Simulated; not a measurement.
# TiW: what a guessed cell relaxes into

Where does this trial cell of TiW go when cell and atoms are let free?

Program: an electronic-structure code. Level of theory: DFT PBE, scalar-relativistic, plane waves, PAW. These are calculated values, not measurements.

### 1 The starting structure

It takes space group P-6m2 (No. 187, hexagonal). The conventional cell has a = 2.849 Å, b = 2.849 Å, c = 4.496 Å, α = 90.00°, β = 90.00°, γ = 120.00°. Ti (site symmetry -6m2) is surrounded by 6 W at 2.79 Å and 6 Ti at 2.85 Å. W (site symmetry -6m2) is surrounded by 6 Ti at 2.79 Å and 6 W at 2.85 Å.

Structure file:

```cif
data_structure
_symmetry_space_group_name_H-M 'P-6m2'
_symmetry_Int_Tables_number 187
_cell_length_a 2.8487
_cell_length_b 2.8487
_cell_length_c 4.4956
_cell_angle_alpha 90.000
_cell_angle_beta 90.000
_cell_angle_gamma 120.000
_cell_volume 31.59
loop_
_atom_site_label
_atom_site_type_symbol
_atom_site_symmetry_multiplicity
_atom_site_Wyckoff_symbol
_atom_site_fract_x
_atom_site_fract_y
_atom_site_fract_z
_atom_site_occupancy
Ti1 Ti 1 b 0.00000 0.00000 0.50000 1
W1 W 1 c 0.33333 0.66667 0.00000 1
```

The start is an ordering of an alloy on its end members' structure types: elements ordered on the sites of the Be type, Ti/W on Be (P-6m2, No. 187).

### 2 The guess as it stands, on a coarse mesh

File input.yaml:

```yaml
crystal:
  lattice:
    - [2.84867823, 0.0, 0.0]
    - [-1.42433912, 2.46702772, 0.0]
    - [0.0, 0.0, 4.49556065]
  atoms:
    - { symbol: Ti, position: [0.33333333, 0.66666667, 0.5] }
    - { symbol: W, position: [0.66666667, 0.33333333, 0.0] }
basis:
  ecutwfc: 420
kpoints:
  mp_grid: { grid: [6, 6, 4] }
hamiltonian:
  xc: pbe
scf:
  occupations: { method: gaussian, width: 0.1 }
  lower_state_search: "off"
output:
  forces: true
  stress: true
  eigenvalues: true
```

Run with:

```bash
$ dft run input.yaml --threads 1 --pin off --max-ram 2560MiB --backend cpu --events-out ev --progress --plain --runs-dir out
```

Output, shortened:

```text
Warning: RAYON_NUM_THREADS=1 ignored (pool sized by the plan → 1); use --threads N
[...]
Pseudopotentials: kind: paw
Pseudopotential: Ti, paw, valence charge 12, recommended cutoff 420 eV (normal), Ti.paw
Pseudopotential: W, paw, valence charge 14, recommended cutoff 420 eV (normal), W.paw
Functional definition: PBE
[...]
Crystal: 2 atoms, lattice volume = 31.594 Å³
Basis set: ecut = 420 eV, 615 PW (Γ), exchange–correlation on 40×40×64 points (8 copies of the dense FFT grid, shifted against one another)
Bands: 17, of which v1, the nominal top of the filled ones, is band 13 counted from 1 (12 counted from 0)
Symmetry: 12 space group operations
Space group: P-6m2 (ITA 187), of the structure as read, at distance tolerance 3.2e-5 Å
k-points: 21 of 144 (time reversal used)
[...]
SCF iter   1: F=—  HF=-12883.835378 eV  |F-HF|=—  |Δ(HF+E_count)|=         —  Δρ=1.26e-2  dr2=1.02e-1  ethr=1.77e-3  ⟨swp⟩=5.0  Hψ=1486  notcnv=0
[...]
SCF iter   7: F=-12883.823290 eV  HF=-12883.823290 eV  |F-HF|=2.43e-9  |Δ(HF+E_count)|=   6.10e-8  Δρ=4.26e-6  dr2=4.76e-9  ethr=3.85e-10  ⟨swp⟩=5.6  Hψ=1490  notcnv=0
[...]
SCF converged after 7 iterations
Free energy (F): -12883.823290 eV
[...]
E sigma→0 (E₀):  -12883.818461 eV
Entropy (-TS):   -0.009657 eV (-4.829 meV/atom)
Fermi energy:    18.652215 eV
[...]
--- Forces (eV/Å), atoms counted from 1 ---
  atom   1  Ti     0.00000000     0.00000000     0.00000000
  atom   2  W     -0.00000000    -0.00000000     0.00000000
[...]
--- Stress (GPa, compression-positive) ---
        7.212534       0.000000       0.000000
        0.000000       7.212534       0.000000
        0.000000       0.000000      17.526602
  P = ⅓ Tr σ = 10.6506 GPa (106.506 kbar)
--- Band table (eV; the first three rows and the last of 21) ---
  k-point 0: bands = ["-54.8664", "-37.9906", "-19.2288", "-18.6964", "-18.6964", "-14.1468", "-13.9620", "-13.9620", "10.5968", "14.2375", "18.3653", "18.3653", "19.1666", "19.6788", "19.6788", "19.7133", "20.1027"]
[...]
```

Run time: 0.69 s. Hardware: 1 thread of AMD EPYC 9R45 (Zen 5), shared host; peak memory 0.33 GiB.

Read-out: pressure 10.7 GPa, largest force 0.00 eV/Å, gap on this mesh none (metal). A guess like this is first relaxed loosely on the coarse mesh.

### 3 A loose first relaxation

Edit input.yaml of step 2 so:

```diff
@@ -21 +21,6 @@
   eigenvalues: true
+relax:
+  adjacent_minimum: "off"
+  f_tol: 0.04
+  max_steps: 70
+  cell: { stress_tol: 0.4 }
```

Run with:

```bash
$ dft run input.yaml --threads 1 --pin off --max-ram 2560MiB --backend cpu --events-out ev --progress --plain --runs-dir out
```

Output:

```text
Warning: RAYON_NUM_THREADS=1 ignored (pool sized by the plan → 1); use --threads N
Engine: dft, x86_64-unknown-linux-gnu
[... 4 set-up lines as earlier in the session ...]
  parameter kappa = 0.804
  parameter beta = 0.06672455060314922
  exchange = pbe_x(kappa = kappa, mu = beta*pi^2/3)
  correlation = pbe_c(beta = beta)
Crystal: 2 atoms, lattice volume = 31.594 Å³
Basis set: ecut = 420 eV, 615 PW (Γ), exchange–correlation on 40×40×64 points (8 copies of the dense FFT grid, shifted against one another)
Bands: 17, of which v1, the nominal top of the filled ones, is band 13 counted from 1 (12 counted from 0)
[... 2 set-up lines as earlier in the session ...]
k-points: 21 of 144 (time reversal used)
Non-local potential: Ti, projectors of the file, l = 0: 3, l = 1: 2, l = 2: 3, l = 3: 1
Non-local potential: W, projectors of the file, l = 0: 3, l = 1: 2, l = 2: 2, l = 3: 1
PAW form: soft (Blöchl's): semilocal exchange-correlation on the pseudo side does not see the compensation charge
PAW one-centre angular grid: Ti, 590 points (default); XC on 64 Gauss nodes
PAW one-centre angular grid: W, 590 points (default); XC on 64 Gauss nodes
Initial density: superposition of atomic densities (neutral atoms: chi_scale 0, normalization atom), corrected by the library's trained network
Initial wavefunctions: pseudopotential atomic-orbital guess
Functional: x = pbe(κ = 0.804, μ = 0.2195149727645171), c = pbe(β = 0.06672455060314922)
SCF iter   1: F=—  HF=-12883.835379 eV  |F-HF|=—  |Δ(HF+E_count)|=         —  Δρ=1.26e-2  dr2=1.02e-1  ethr=1.77e-3  ⟨swp⟩=5.0  Hψ=1486  notcnv=0
preconditioner: auto → none  [metal: Δε(μ)=0.045 eV  Ē_g=4.172 eV  σ=0.100 eV  W_gap=0.24  n_scr=8 (ndim 8)  ℏωp=20.9 eV  f_vac=0.000  D(μ)=2.16/eV (n_scr^D=22)  sad-step TF]
SCF iter   2: F=—  HF=-12883.830806 eV  |F-HF|=—  |Δ(HF+E_count)|=   4.57e-3  Δρ=9.94e-3  dr2=7.48e-2  ethr=3.94e-4  ⟨swp⟩=1.0  Hψ=525  notcnv=0
SCF iter   3: F=—  HF=-12883.823311 eV  |F-HF|=—  |Δ(HF+E_count)|=   7.49e-3  Δρ=1.09e-3  dr2=3.72e-4  ethr=2.88e-4  ⟨swp⟩=1.9  Hψ=428  notcnv=0
SCF iter   4: F=—  HF=-12883.823328 eV  |F-HF|=—  |Δ(HF+E_count)|=   1.70e-5  Δρ=3.60e-4  dr2=7.66e-5  ethr=1.43e-6  ⟨swp⟩=2.0  Hψ=448  notcnv=0
SCF iter   5: F=—  HF=-12883.823291 eV  |F-HF|=—  |Δ(HF+E_count)|=   3.67e-5  Δρ=1.53e-4  dr2=8.55e-6  ethr=2.95e-7  ⟨swp⟩=2.1  Hψ=450  notcnv=0
SCF iter   6: F=—  HF=-12883.823290 eV  |F-HF|=—  |Δ(HF+E_count)|=   1.25e-6  Δρ=3.76e-5  dr2=5.63e-7  ethr=3.29e-8  ⟨swp⟩=2.0  Hψ=409  notcnv=0
SCF iter   7: F=-12883.823290 eV  HF=-12883.823290 eV  |F-HF|=2.48e-9  |Δ(HF+E_count)|=   6.12e-8  Δρ=4.27e-6  dr2=4.81e-9  ethr=3.85e-10  ⟨swp⟩=5.5  Hψ=1486  notcnv=0
SCF 1 converged in 7 iterations: F = -12883.823290 eV  dr2 = 4.81e-9
relax step   1: F+E_penalty+E_count = -12883.82329007 eV  Δ(F+E_penalty+E_count) = +0.000e0 eV  max|allowed force component| = 9.252e-17 eV/Å  Δτ_max = 0.0000 Å  P = +10.651 GPa  Ω = 31.594 Å³  (7 SCF iters, dr2 threshold 1.00e-7 eV, accepted)
Crystal: 2 atoms, lattice volume = 34.270 Å³
Basis set: ecut = 420 eV, 687 PW (Γ), exchange–correlation on 40×40×64 points (8 copies of the dense FFT grid, shifted against one another)
Initial density: handed on by an earlier stage of this run
Initial wavefunctions: those handed on with the density
iter 1 solved again at ethr=4.57e-4 eV; its pass at ethr=3.10e-3 eV (dr2=1.19e-1 eV) is discarded
SCF iter   1: F=—  HF=-12883.897742 eV  |F-HF|=—  |Δ(HF+E_count)|=         —  Δρ=1.08e-2  dr2=1.20e-1  ethr=4.57e-4  ⟨swp⟩=1.0  Hψ=2322  notcnv=0
preconditioner: auto → none  [metal: Δε(μ)=0.078 eV  Ē_g=3.865 eV  σ=0.100 eV  W_gap=0.40  n_scr=8 (ndim 8)  ℏωp=20.1 eV  f_vac=0.000  D(μ)=3.26/eV (n_scr^D=36)]
SCF iter   2: F=—  HF=-12883.886531 eV  |F-HF|=—  |Δ(HF+E_count)|=   1.12e-2  Δρ=3.61e-3  dr2=4.86e-3  ethr=4.57e-4  ⟨swp⟩=1.4  Hψ=365  notcnv=0
SCF iter   3: F=—  HF=-12883.885965 eV  |F-HF|=—  |Δ(HF+E_count)|=   5.66e-4  Δρ=1.18e-3  dr2=6.88e-4  ethr=1.87e-5  ⟨swp⟩=1.9  Hψ=407  notcnv=0
SCF iter   4: F=—  HF=-12883.885942 eV  |F-HF|=—  |Δ(HF+E_count)|=   2.27e-5  Δρ=2.62e-4  dr2=9.63e-6  ethr=2.65e-6  ⟨swp⟩=1.5  Hψ=377  notcnv=0
SCF iter   5: F=—  HF=-12883.885955 eV  |F-HF|=—  |Δ(HF+E_count)|=   1.29e-5  Δρ=2.50e-5  dr2=2.17e-7  ethr=3.70e-8  ⟨swp⟩=2.5  Hψ=617  notcnv=0
SCF iter   6: F=-12883.885955 eV  HF=-12883.885955 eV  |F-HF|=7.26e-10  |Δ(HF+E_count)|=   1.13e-8  Δρ=4.84e-6  dr2=4.15e-9  ethr=7.69e-10  ⟨swp⟩=4.2  Hψ=1147  notcnv=0
SCF 2 converged in 6 iterations: F = -12883.885955 eV  dr2 = 4.15e-9
relax step   2: F+E_penalty+E_count = -12883.88595533 eV  Δ(F+E_penalty+E_count) = -6.267e-2 eV  max|allowed force component| = 1.573e-16 eV/Å  Δτ_max = 0.0000 Å  P = -5.566 GPa  Ω = 34.270 Å³  energy of the carried Pulay correction = -6.814e-4 eV  (6 SCF iters, dr2 threshold 2.00e-7 eV, accepted)
Crystal: 2 atoms, lattice volume = 33.395 Å³
Basis set: ecut = 420 eV, 663 PW (Γ), exchange–correlation on 40×40×64 points (8 copies of the dense FFT grid, shifted against one another)
iter 1 solved again at ethr=1.95e-4 eV; its pass at ethr=3.10e-3 eV (dr2=5.08e-2 eV) is discarded
SCF iter   1: F=—  HF=-12883.916355 eV  |F-HF|=—  |Δ(HF+E_count)|=         —  Δρ=7.18e-3  dr2=5.09e-2  ethr=1.95e-4  ⟨swp⟩=1.0  Hψ=2190  notcnv=0
preconditioner: auto → none  [insulator: Δε(μ)=0.124 eV  Ē_g=3.908 eV  σ=0.100 eV  W_gap=0.56  n_scr=8 (ndim 8)  ℏωp=20.3 eV  f_vac=0.000  D(μ)=2.62/eV (n_scr^D=34)  ε∞_Penn≈28.0]
SCF iter   2: F=—  HF=-12883.912494 eV  |F-HF|=—  |Δ(HF+E_count)|=   3.86e-3  Δρ=2.28e-3  dr2=2.10e-3  ethr=1.95e-4  ⟨swp⟩=1.2  Hψ=361  notcnv=0
SCF iter   3: F=—  HF=-12883.912204 eV  |F-HF|=—  |Δ(HF+E_count)|=   2.91e-4  Δρ=7.92e-4  dr2=4.48e-4  ethr=8.07e-6  ⟨swp⟩=2.0  Hψ=431  notcnv=0
SCF iter   4: F=—  HF=-12883.912172 eV  |F-HF|=—  |Δ(HF+E_count)|=   3.11e-5  Δρ=1.53e-4  dr2=4.48e-6  ethr=1.72e-6  ⟨swp⟩=1.6  Hψ=373  notcnv=0
SCF iter   5: F=—  HF=-12883.912191 eV  |F-HF|=—  |Δ(HF+E_count)|=   1.86e-5  Δρ=1.92e-5  dr2=6.62e-8  ethr=1.72e-8  ⟨swp⟩=2.4  Hψ=552  notcnv=0
SCF iter   6: F=-12883.912191 eV  HF=-12883.912191 eV  |F-HF|=7.64e-10  |Δ(HF+E_count)|=   1.06e-9  Δρ=4.61e-6  dr2=2.25e-9  ethr=2.55e-10  ⟨swp⟩=2.1  Hψ=1289  notcnv=0
SCF 3 converged in 6 iterations: F = -12883.912191 eV  dr2 = 2.25e-9
relax step   3: F+E_penalty+E_count = -12883.91219107 eV  Δ(F+E_penalty+E_count) = -2.624e-2 eV  max|allowed force component| = 3.701e-17 eV/Å  Δτ_max = 0.0000 Å  P = -0.889 GPa  Ω = 33.395 Å³  energy of the carried Pulay correction = -4.604e-4 eV  (6 SCF iters, dr2 threshold 2.00e-7 eV, accepted)
Crystal: 2 atoms, lattice volume = 33.155 Å³
Basis set: ecut = 420 eV, 651 PW (Γ), exchange–correlation on 40×40×64 points (8 copies of the dense FFT grid, shifted against one another)
iter 1 solved again at ethr=8.02e-5 eV; its pass at ethr=3.10e-3 eV (dr2=2.08e-2 eV) is discarded
SCF iter   1: F=—  HF=-12883.918400 eV  |F-HF|=—  |Δ(HF+E_count)|=         —  Δρ=4.86e-3  dr2=2.06e-2  ethr=8.02e-5  ⟨swp⟩=1.0  Hψ=2153  notcnv=0
preconditioner: auto → none  [insulator: Δε(μ)=0.114 eV  Ē_g=3.956 eV  σ=0.100 eV  W_gap=0.51  n_scr=8 (ndim 8)  ℏωp=20.4 eV  f_vac=0.000  D(μ)=2.69/eV (n_scr^D=34)  ε∞_Penn≈27.6]
SCF iter   2: F=—  HF=-12883.916724 eV  |F-HF|=—  |Δ(HF+E_count)|=   1.68e-3  Δρ=1.52e-3  dr2=7.85e-4  ethr=7.91e-5  ⟨swp⟩=1.1  Hψ=359  notcnv=0
SCF iter   3: F=—  HF=-12883.916595 eV  |F-HF|=—  |Δ(HF+E_count)|=   1.29e-4  Δρ=5.59e-4  dr2=2.28e-4  ethr=3.02e-6  ⟨swp⟩=2.2  Hψ=452  notcnv=0
SCF iter   4: F=—  HF=-12883.916580 eV  |F-HF|=—  |Δ(HF+E_count)|=   1.50e-5  Δρ=1.14e-4  dr2=2.45e-6  ethr=8.77e-7  ⟨swp⟩=1.4  Hψ=367  notcnv=0
SCF iter   5: F=—  HF=-12883.916608 eV  |F-HF|=—  |Δ(HF+E_count)|=   2.80e-5  Δρ=1.72e-5  dr2=5.65e-8  ethr=9.41e-9  ⟨swp⟩=2.2  Hψ=486  notcnv=0
SCF iter   6: F=-12883.916608 eV  HF=-12883.916608 eV  |F-HF|=1.46e-11  |Δ(HF+E_count)|=   7.34e-9  Δρ=3.63e-6  dr2=1.86e-9  ethr=2.17e-10  ⟨swp⟩=2.3  Hψ=1301  notcnv=0
SCF 4 converged in 6 iterations: F = -12883.916608 eV  dr2 = 1.86e-9
relax step   4: F+E_penalty+E_count = -12883.91660778 eV  Δ(F+E_penalty+E_count) = -4.417e-3 eV  max|allowed force component| = 7.401e-17 eV/Å  Δτ_max = 0.0000 Å  P = +0.610 GPa  Ω = 33.155 Å³  energy of the carried Pulay correction = -3.965e-4 eV  (6 SCF iters, dr2 threshold 2.00e-7 eV, accepted)
Crystal: 2 atoms, lattice volume = 33.268 Å³
iter 1 solved again at ethr=3.46e-7 eV; its pass at ethr=3.10e-3 eV (dr2=8.99e-5 eV) is discarded
SCF iter   1: F=—  HF=-12883.916996 eV  |F-HF|=—  |Δ(HF+E_count)|=         —  Δρ=6.39e-4  dr2=1.26e-4  ethr=3.46e-7  ⟨swp⟩=2.1  Hψ=2180  notcnv=0
preconditioner: auto → none  [metal: Δε(μ)=0.092 eV  Ē_g=3.961 eV  σ=0.100 eV  W_gap=0.40  n_scr=8 (ndim 8)  ℏωp=20.4 eV  f_vac=0.000  D(μ)=2.62/eV (n_scr^D=34)]
SCF iter   2: F=—  HF=-12883.916999 eV  |F-HF|=—  |Δ(HF+E_count)|=   2.66e-6  Δρ=2.32e-4  dr2=1.00e-5  ethr=3.46e-7  ⟨swp⟩=2.2  Hψ=473  notcnv=0
SCF iter   3: F=—  HF=-12883.916998 eV  |F-HF|=—  |Δ(HF+E_count)|=   1.23e-6  Δρ=5.56e-5  dr2=3.12e-7  ethr=3.86e-8  ⟨swp⟩=1.6  Hψ=388  notcnv=0
iter 4 did not close the SCF: its close was put off for the readings that it lacked (scf_convergence_deferred on its scf_iter line)
SCF iter   4: F=-12883.916998 eV  HF=-12883.916998 eV  |F-HF|=1.34e-8  |Δ(HF+E_count)|=   3.34e-8  Δρ=8.58e-6  dr2=2.08e-8  ethr=1.20e-9  ⟨swp⟩=2.0  Hψ=448  notcnv=0
iter 5 did not close the SCF: its close was put off for the readings that it lacked (scf_convergence_deferred on its scf_iter line)
SCF iter   5: F=-12883.916998 eV  HF=-12883.916998 eV  |F-HF|=1.30e-9  |Δ(HF+E_count)|=   1.88e-9  Δρ=1.81e-6  dr2=1.87e-9  ethr=7.98e-11  ⟨swp⟩=2.3  Hψ=588  notcnv=0
SCF iter   6: F=-12883.916998 eV  HF=-12883.916998 eV  |F-HF|=2.73e-11  |Δ(HF+E_count)|=  9.64e-11  Δρ=4.72e-7  dr2=4.87e-11  ethr=7.19e-12  ⟨swp⟩=1.5  Hψ=925  notcnv=0
SCF 5 converged in 6 iterations: F = -12883.916998 eV  dr2 = 4.87e-11
relax step   5: F+E_penalty+E_count = -12883.91699777 eV  Δ(F+E_penalty+E_count) = -3.900e-4 eV  max|allowed force component| = 6.476e-17 eV/Å  Δτ_max = 0.0000 Å  P = -0.017 GPa  Ω = 33.268 Å³  energy of the carried Pulay correction = -4.244e-4 eV  (6 SCF iters, dr2 threshold 2.00e-7 eV, accepted)
Initial wavefunctions: pseudopotential atomic-orbital guess (no wavefunctions were taken with the density)
iter 1 solved again at ethr=2.70e-8 eV; its pass at ethr=3.10e-3 eV (dr2=7.02e-6 eV) is discarded
SCF iter   1: F=—  HF=-12883.917492 eV  |F-HF|=—  |Δ(HF+E_count)|=         —  Δρ=3.08e-4  dr2=1.23e-6  ethr=2.70e-8  ⟨swp⟩=3.0  Hψ=2449  notcnv=0
preconditioner: auto → none  [metal: Δε(μ)=0.010 eV  Ē_g=3.962 eV  σ=0.100 eV  W_gap=0.05  n_scr=8 (ndim 8)  ℏωp=20.4 eV  f_vac=0.000  D(μ)=2.61/eV (n_scr^D=34)]
SCF iter   2: F=—  HF=-12883.917567 eV  |F-HF|=—  |Δ(HF+E_count)|=   7.52e-5  Δρ=1.53e-4  dr2=2.85e-7  ethr=4.75e-9  ⟨swp⟩=1.8  Hψ=505  notcnv=0
SCF iter   3: F=—  HF=-12883.917580 eV  |F-HF|=—  |Δ(HF+E_count)|=   1.32e-5  Δρ=5.51e-6  dr2=3.72e-9  ethr=1.10e-9  ⟨swp⟩=2.0  Hψ=495  notcnv=0
iter 4 did not close the SCF: its close was put off for the readings that it lacked (scf_convergence_deferred on its scf_iter line)
SCF iter   4: F=-12883.917580 eV  HF=-12883.917580 eV  |F-HF|=1.27e-10  |Δ(HF+E_count)|=   1.34e-8  Δρ=9.67e-7  dr2=1.64e-10  ethr=1.43e-11  ⟨swp⟩=2.1  Hψ=477  notcnv=0
iter 5 did not close the SCF: its close was put off for the readings that it lacked (scf_convergence_deferred on its scf_iter line)
SCF iter   5: F=-12883.917580 eV  HF=-12883.917580 eV  |F-HF|=1.13e-10  |Δ(HF+E_count)|=  2.00e-10  Δρ=3.42e-7  dr2=1.22e-10  ethr=1.00e-12  ⟨swp⟩=2.0  Hψ=523  notcnv=0
SCF iter   6: F=-12883.917580 eV  HF=-12883.917580 eV  |F-HF|=5.46e-12  |Δ(HF+E_count)|=  1.27e-11  Δρ=9.18e-8  dr2=6.44e-12  ethr=1.00e-12  ⟨swp⟩=2.0  Hψ=916  notcnv=0
SCF 6 converged in 6 iterations: F = -12883.917580 eV  dr2 = 6.44e-12
relax step   6: F+E_penalty+E_count = -12883.91758004 eV  Δ(F+E_penalty+E_count) = -5.823e-4 eV  max|allowed force component| = 1.850e-17 eV/Å  Δτ_max = 0.0000 Å  P = +0.001 GPa  Ω = 33.268 Å³  stress off target by 3.12e-2 GPa  SCF on the basis re-selected at this cell (its energy is not comparable with the rows above)  (6 SCF iters)
basis re-selected at this cell: Δ(F+E_penalty+E_count) = -5.823e-4 eV, ΔP = +0.018 GPa vs the last step (what re-selecting the basis moved, of the pressure what is left beyond the Pulay correction that the steps carried, after the strain that the cell walked since its last selection, with what the two solves' SCF thresholds leave and, on support functions, any second-order correction that the steps lacked; it is no measure of the basis error at this ecutwfc). This SCF's stress stands 3.12e-2 GPa from its target on what of the cell is left free (relax.cell.stress_tol is 4.00e-1 GPa) and its largest allowed force component is 1.85e-17 eV/Å (relax.f_tol is 4.00e-2 eV/Å): within both
SCF converged after 6 iterations
Free energy (F): -12883.917580 eV
Harris-Foulkes:  -12883.917580 eV  (|F-HF|=5.46e-12)
Internal energy: -12883.904519 eV  (E = F + TS)
E sigma→0 (E₀):  -12883.911049 eV
Entropy (-TS):   -0.013061 eV (-6.531 meV/atom)
Fermi energy:    17.520514 eV
--- Per-component energies (eV) ---
  E_band       = -251.871556
  E_kinetic    = 721.454678
  E_local      = -1436.953929  (includes V_loc(G=0)·N_el)
  E_nonlocal   = 9.102305
  E_hartree    = 555.142034
  E_xc         = -363.856265
  E_vxc        = -360.057333  (∫ρ·V_xc dr)
  E_paw        = -9610.032772  (= ΣΔE_a)
  E_vpaw       = -295.701415  (= ΣTr[D̂ρ^β])
  E_aug_tail   = 0.000064  (compensation charges beyond the density's cutoff)
  E_ewald      = -2758.760634
  E_smearing   = -0.013061  (= −TS)
  E_closure    = 0.000000  (closes the sum)
  Σ components = -12883.917580   (vs F -12883.917580, Δ=0.00e0)
--- Forces (eV/Å), atoms counted from 1 ---
  atom   1  Ti     0.00000000     0.00000000     0.00000000
  atom   2  W      0.00000000     0.00000000     0.00000000
  max |Σ_I F_I| component: 3.70e-17 eV/Å
--- Stress (GPa, compression-positive) ---
       -0.014342      -0.000000       0.000000
        0.000000      -0.014342       0.000000
        0.000000       0.000000       0.031165
  P = ⅓ Tr σ = 0.0008 GPa (0.008 kbar)
--- Band table (eV; the first three rows and the last of 21) ---
  k-point 0: bands = ["-56.0508", "-39.1673", "-20.3795", "-19.8124", "-19.8124", "-15.3302", "-15.1116", "-15.1116", "9.6897", "13.2836", "17.4107", "17.4107", "17.5289", "17.8199", "18.5640", "18.5640", "19.4029"]
  k-point 1: bands = ["-56.0507", "-39.1678", "-20.3650", "-19.8123", "-19.8123", "-15.3558", "-15.1119", "-15.1119", "10.1294", "13.2144", "16.6816", "17.3208", "17.3208", "17.5192", "18.3428", "18.3428", "19.8704"]
  k-point 2: bands = ["-56.0507", "-39.1682", "-20.3504", "-19.8120", "-19.8120", "-15.3815", "-15.1123", "-15.1123", "10.7444", "12.9466", "15.9235", "17.2595", "17.2595", "17.2987", "18.1510", "18.1510", "20.5189"]
  k-point 20: bands = ["-55.9642", "-39.0428", "-20.4714", "-20.4607", "-20.2044", "-15.5614", "-15.5495", "-15.2435", "15.0861", "15.2224", "15.4959", "15.6003", "16.2932", "17.2242", "18.8306", "18.9037", "21.1433"]
--- Relaxed structure (5 steps of the walk, 5 accepted, 1 SCFs on fresh bases) ---
  F+E_penalty+E_count = -12883.91758004 eV   max|allowed force component| = 1.850e-17 eV/Å   (the final SCF, on the basis selected at the relaxed cell)
  cell:  # Å, volume = 33.2681 Å³
    - [2.834392013574307, 2.8722740494022645e-9, 0.0]
    - [-1.4171960092746159, 2.45465548660294, 0.0]
    - [0.0, 0.0, 4.7816467083865755]
  atoms:
    - { symbol: Ti, position: [0.33333333333333337, 0.6666666666666667, 0.4999999999999999] }
    - { symbol: W, position: [0.6666666666666665, 0.3333333333333333, 0.0] }
```

It took 3.9 s on 1 thread of AMD EPYC 9R45 (Zen 5), shared host; peak memory 0.35 GiB.

The steps of the relaxation:

| step | energy from step 1 (eV/cell) | largest force component (eV/Å) | pressure (GPa) | volume (Å³) |
| --- | --- | --- | --- | --- |
| 1 | 0.0000 | 0.0000 | 10.65 | 31.59 |
| 2 | -0.0627 | 0.0000 | -5.57 | 34.27 |
| 3 | -0.0889 | 0.0000 | -0.89 | 33.40 |
| 4 | -0.0933 | 0.0000 | 0.61 | 33.16 |
| 5 | -0.0937 | 0.0000 | -0.02 | 33.27 |
| 6 | -0.0943 | 0.0000 | 0.00 | 33.27 |

Step 1 is the start. Step 6 repeats the geometry before it on a plane-wave basis chosen anew for that cell, so its energy need not be comparable with the rows above.

|  | before | after | change |
| --- | --- | --- | --- |
| a (Å) | 2.849 | 2.834 | -0.5 % |
| b (Å) | 2.849 | 2.834 | -0.5 % |
| c (Å) | 4.496 | 4.782 | +6.4 % |
| volume (Å³/atom) | 15.80 | 16.63 | +5.3 % |
| shortest distance (Å) | 2.785 | 2.834 | +1.8 % |
| space group (0.01 Å) | P-6m2 | P-6m2 | same |

The run keeps the 12 symmetry operations of the start, so it could not have lowered the symmetry.

(Part 1 of 2 ends here.)
